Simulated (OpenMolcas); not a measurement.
**Fe³⁺ among point charges: CASSCF and CASPT2 levels and susceptibility**

Aim: the splitting of the states of Fe³⁺ in the field of 6 point charges, its lowest levels with spin-orbit coupling and its magnetic susceptibility.

The numbers are computed with OpenMolcas 26.06 (state-averaged CASSCF and CASPT2, spin-orbit coupling by RASSI with atomic mean-field integrals), except any that are marked as measured or tabulated.

## 1. The system

```
Species                           : Fe³⁺ (iron, Z = 26, 23 electrons)
Basis                             : ANO-RCC-VTZP [6s5p3d2f1g], 59 functions
Scalar Hamiltonian                : DKH2, point nucleus
Inactive shells                   : 1s 2s 2p 3s 3p
Active space                      : 5 electrons in 5 orbitals (3d)
Some configurations of this space : 3d⁵
Orbitals                          : optimised for each spin and parity, averaged over all roots
```

Outer shells as boxes (Hund's rule):

3d5
```
3d [↑ ][↑ ][↑ ][↑ ][↑ ]
```

The ion sits among 6 point charges of -1 e arranged as an octahedron (Oh), 2.07 Å from the ion.

Each step is its own input file, run in one work folder so that later steps find the files of earlier ones. Labels, J, g values, rates, χT and fits are worked out afterwards by a script from the matrices that RASSI stores. The input lists half of the charges; inversion (Group=XYZ) makes the rest.

## 2. One- and two-electron integrals

Input file a.inp:

```
&GATEWAY
Coord
1

Fe 0.0 0.0 0.0
Basis=ANO-RCC-VTZP
Group=XYZ
NoMove
AngMom=0.0 0.0 0.0
AMFI
XField
3 Angstrom 0
2.070000 0.000000 0.000000 -1.000000
0.000000 2.070000 0.000000 -1.000000
0.000000 0.000000 2.070000 -1.000000
&SEWARD
```

The run is started by

```bash
> OMP_NUM_THREADS=1 MOLCAS_MEM=1689 MOLCAS_PROJECT=a pymolcas a.inp > a.log
```

The program printed:

```text
Basis set label: FE.ANO-RCC...6S5P3D2F1G.

      Electronic valence basis set:
      ------------------
      Associated Effective Charge  26.000000 au
      Associated Actual Charge     26.000000 au
      Nuclear Model: Point charge

      Shell  nPrim  nBasis  Cartesian Spherical Contaminant
         s      21       6        X
         p      15       5        X
         d      10       3                 X
         f       6       2                 X
         g       4       1                 X
                  Relativistic Douglas-Kroll-Hess integrals:
                    - DKH order of Hamiltonian: 2
                    - DKH order of Properties : 0
                  Atomic mean-field integrals
```

## 3. CASSCF: sextets of even parity, 1 root

Input file a.inp:

```
&RASSCF
FileOrb=start.orb
Symmetry=1
Spin=6
nActEl=5 0 0
Inactive=3 6
Ras2=5 0
CIRoot=1 1 1
SDav=1
CIMx=300
Iter=120 100
PrWF=0.3
OrbListing=Nothing
MaxOrb=0
>>> COPY $Project.JobIph JOB001
```

The run is started by

```bash
> OMP_NUM_THREADS=1 MOLCAS_MEM=1689 MOLCAS_PROJECT=a pymolcas a.inp > a.log
```

start.orb holds the contracted functions of the basis, ordered by shell, or the orbitals of the step before.

The program printed, cut to the lines that bear on the results:

```text
[...]
      Number of active orbitals                  5
[...]
      Spin quantum number                      2.5
[...]
      Active orbitals                            5   0
[...]
      Number of CSFs                             1
      Number of root(s) required                 1
[...]
      Convergence after  8 iterations
[...]
      Natural orbitals and occupation numbers for root  1
      sym 1:   1.000000   1.000000   1.000000   1.000000   1.000000
::    RASSCF root number  1 Total energy:  -1274.08735125
```

## 4. CASSCF: quartets of even parity, 24 roots

Input file a.inp:

```
&RASSCF
FileOrb=start.orb
Symmetry=1
Spin=4
nActEl=5 0 0
Inactive=3 6
Ras2=5 0
CIRoot=24 24 1
SDav=24
CIMx=300
Iter=120 100
PrWF=0.3
OrbListing=Nothing
MaxOrb=0
>>> COPY $Project.JobIph JOB002
```

The program printed, cut to the lines that bear on the results:

```text
[...]
      Number of active orbitals                  5
[...]
      Spin quantum number                      1.5
[...]
      Active orbitals                            5   0
[...]
      Number of CSFs                            24
      Number of root(s) required                24
[...]
      Convergence after  7 iterations
[...]
      Natural orbitals and occupation numbers for root  1
      sym 1:   1.340900   1.009728   0.961771   1.031716   0.655886
      Natural orbitals and occupation numbers for root  2
      sym 1:   1.009819   1.326648   0.668764   1.046633   0.948135
      Natural orbitals and occupation numbers for root  3
      sym 1:   1.081961   1.005151   0.698867   1.296927   0.917094
::    RASSCF root number  1 Total energy:  -1273.91879615
::    RASSCF root number  2 Total energy:  -1273.91879615
::    RASSCF root number  3 Total energy:  -1273.91879615
[...]
::    RASSCF root number 21 Total energy:  -1273.80272899
::    RASSCF root number 22 Total energy:  -1273.80272899
::    RASSCF root number 23 Total energy:  -1273.80272899
::    RASSCF root number 24 Total energy:  -1273.80231891
```

## 5. Reference wave functions, doublets of even parity, 75 roots

Input file a.inp:

```
&RASSCF
FileOrb=start.orb
Symmetry=1
Spin=2
nActEl=5 0 0
Inactive=3 6
Ras2=5 0
CIRoot=75 75 1
SDav=75
CIMx=300
Iter=120 100
PrWF=0.3
OrbListing=Nothing
MaxOrb=0
>>> COPY $Project.JobIph JOB003
```

The program printed, cut to the lines that bear on the results:

```text
[...]
      Number of active orbitals                  5
[...]
      Spin quantum number                      0.5
[...]
      Active orbitals                            5   0
[...]
      Number of CSFs                            75
      Number of root(s) required                75
[...]
      Convergence after  7 iterations
[...]
      Natural orbitals and occupation numbers for root  1
      sym 1:   1.195026   1.038642   0.770194   1.192009   0.804130
      Natural orbitals and occupation numbers for root  2
      sym 1:   1.215716   1.204562   0.788503   1.016107   0.775112
      Natural orbitals and occupation numbers for root  3
      sym 1:   1.215618   1.201338   0.789043   1.018587   0.775413
::    RASSCF root number  1 Total energy:  -1273.84707341
::    RASSCF root number  2 Total energy:  -1273.84707341
::    RASSCF root number  3 Total energy:  -1273.84707341
[...]
::    RASSCF root number 27 Total energy:  -1273.79132213
::    RASSCF root number 28 Total energy:  -1273.79132213
::    RASSCF root number 29 Total energy:  -1273.79078345
::    RASSCF root number 30 Total energy:  -1273.79078345
```

## 6. RASSI: spin-orbit coupling between the states

Input file a.inp:

```
&RASSI
NrOfJobIphs=3 1 24 75
1
1 2 3 4 5 6 7 8 9 10 11 12 13 14 15 16 17 18 19 20 21 22 23 24
1 2 3 4 5 6 7 8 9 10 11 12 13 14 15 16 17 18 19 20 21 22 23 24 25 26 27
28 29 30 31 32 33 34 35 36 37 38 39 40 41 42 43 44 45 46 47 48 49 50 51
52 53 54 55 56 57 58 59 60 61 62 63 64 65 66 67 68 69 70 71 72 73 74 75
IphNames
JOB001
JOB002
JOB003
EJob
SpinOrbit
DIPRint=1.0
SOCoupling=1000.0
Subsets=2
Property=9
'ANGMOM' 1 'ANGMOM' 2 'ANGMOM' 3 'MLTPL  1' 1 'MLTPL  1' 2 'MLTPL  1' 3
'AMFI' 1 'AMFI' 2 'AMFI' 3
SOProperty=3
'ANGMOM' 1 'ANGMOM' 2 'ANGMOM' 3
```

The program printed, cut to the lines that bear on the results:

```text
SPIN-FREE ENERGIES:
  (Shifted by EMIN (a.u.) =      -1274.0873512549)
 SF State       Relative EMIN(au)   Rel lowest level(eV)    D:o, cm**(-1)      L_eff
     1             0.0000000000        0.0000000000              0.0000         0.0
     2             0.1685551013        4.5866179644          36993.5687         3.9
     3             0.1685551013        4.5866179644          36993.5687         3.9
     4             0.1685551013        4.5866179644          36993.5687         3.9
     5             0.1692626660        4.6058717810          37148.8612         4.0
     6             0.1692626660        4.6058717810          37148.8612         4.0
     7             0.1692626660        4.6058717810          37148.8612         4.0
     8             0.1696470988        4.6163327296          37233.2345         4.0
     9             0.1696470988        4.6163327296          37233.2345         4.0
    10             0.1698925335        4.6230113507          37287.1012         4.0
[...]
Eigenvalues of complex Hamiltonian:
   -----------------------------------
  (Shifted by EMIN (a.u.) =      -1274.0873512549)
 SO State       Relative EMIN(au)   Rel lowest level(eV)    D:o, cm**(-1)     J-value
     1            -0.0001248056        0.0000000000              0.0000         2.0
     2            -0.0001248056        0.0000000000              0.0000         2.0
     3            -0.0001248051        0.0000000135              0.0001         2.2
     4            -0.0001248051        0.0000000135              0.0001         1.8
     5            -0.0001248051        0.0000000135              0.0001         2.1
     6            -0.0001248051        0.0000000135              0.0001         1.7
     7             0.1683270449        4.5838083660          36970.9078         3.4
     8             0.1683270449        4.5838083660          36970.9078         3.4
     9             0.1683772569        4.5851747062          36981.9281         3.4
    10             0.1683772569        4.5851747062          36981.9281         3.6
    11             0.1683772569        4.5851747062          36981.9281         3.6
[...]
```

These steps took 44 s in all on 1 thread, shared host.

States without spin-orbit coupling:

```csv
state,degeneracy,E (cm-1),free-ion L (%)
6A1,1,0,S (100)
4T1,3,36994,G (96)
4T2,3,37149,G (100)
4E,2,37233,G (100)
4A1,1,37287,G (100)
4T1,3,43224,P (96)
4T2,3,46155,D (100)
4E,2,46326,D (100)
2T2,3,52735,I (97)
2A2,1,52802,I (98)
2T1,3,52883,I (99)
2T2,3,52885,I (99)
2E,2,52922,I (100)
2A1,1,53037,I (100)
2T2,3,59336,D (71)
2E,2,60033,D (97)
2T1,3,61249,F (98)
2A2,1,61344,F (98)
2T2,3,61854,F (70)
4T1,3,62226,F (100)
4T2,3,62467,F (99)
4A2,1,62557,F (100)
2T1,3,64971,H (97)
2E,2,65089,H (91)
```

With spin-orbit coupling:

```
E (cm-1)  Degeneracy  Label  2S+1               g
     0.0           6            6                
   36971           2     Γ7     4  2.19 2.19 2.19
   36982           4     Γ8     4                
   36991           4     Γ8     4                
   37018           2     Γ6     4  2.78 2.78 2.78
   37101           2     Γ7     4  1.73 1.73 1.73
   37137           4     Γ8     4                
   37166           2     Γ6     4  4.21 4.21 4.21
   37170           4     Γ8     4                
   37229           2     Γ7     4  2.22 2.22 2.22
   37232           4     Γ8     4                
   37239           2     Γ6     4  1.24 1.24 1.24
   37287           4     Γ8     4                
   43031           4     Γ8     4                
   43042           2     Γ7     4  2.63 2.63 2.63
   43107           4     Γ8     4                
   43197           2     Γ6     4  2.65 2.65 2.65
   46123           2     Γ6     4  2.32 2.32 2.32
   46180           4     Γ8     4                
   46222           2     Γ7     4  4.40 4.40 4.40
   46279           4     Γ8     4                
   46365           2     Γ6     4  0.98 0.98 0.98
   46444           4     Γ8     4                
   46472           2     Γ7     4  2.42 2.42 2.42
```

The table of states holds 24 of 43 computed; the rest, higher up, is left out. Principal g values are given for doublets only; a zero marks a field direction without first-order Zeeman splitting.

Powder χT (cm³ K/mol): 4.39 at 2 K, 4.39 at 5 K, 4.39 at 10 K, 4.39 at 20 K, 4.39 at 50 K, 4.39 at 100 K, 4.39 at 150 K, 4.39 at 200 K, 4.39 at 250 K, 4.39 at 300 K.

Orbitals of the lowest block (energies include the constant potential of the surroundings):

```csv
shell,space,energy (hartree),mean occupation,⟨r²⟩ (bohr²)
1s,inactive,-263.5229,2.000,0.00455
2s,inactive,-32.3031,2.000,0.0831
2p,inactive,-27.3722,6.000,0.0677
3s,inactive,-4.0801,2.000,0.751
3p,inactive,-2.5795,6.000,0.845
3d,RAS2,,5.000,1.20
```

(Part 1 of 2 ends here.)
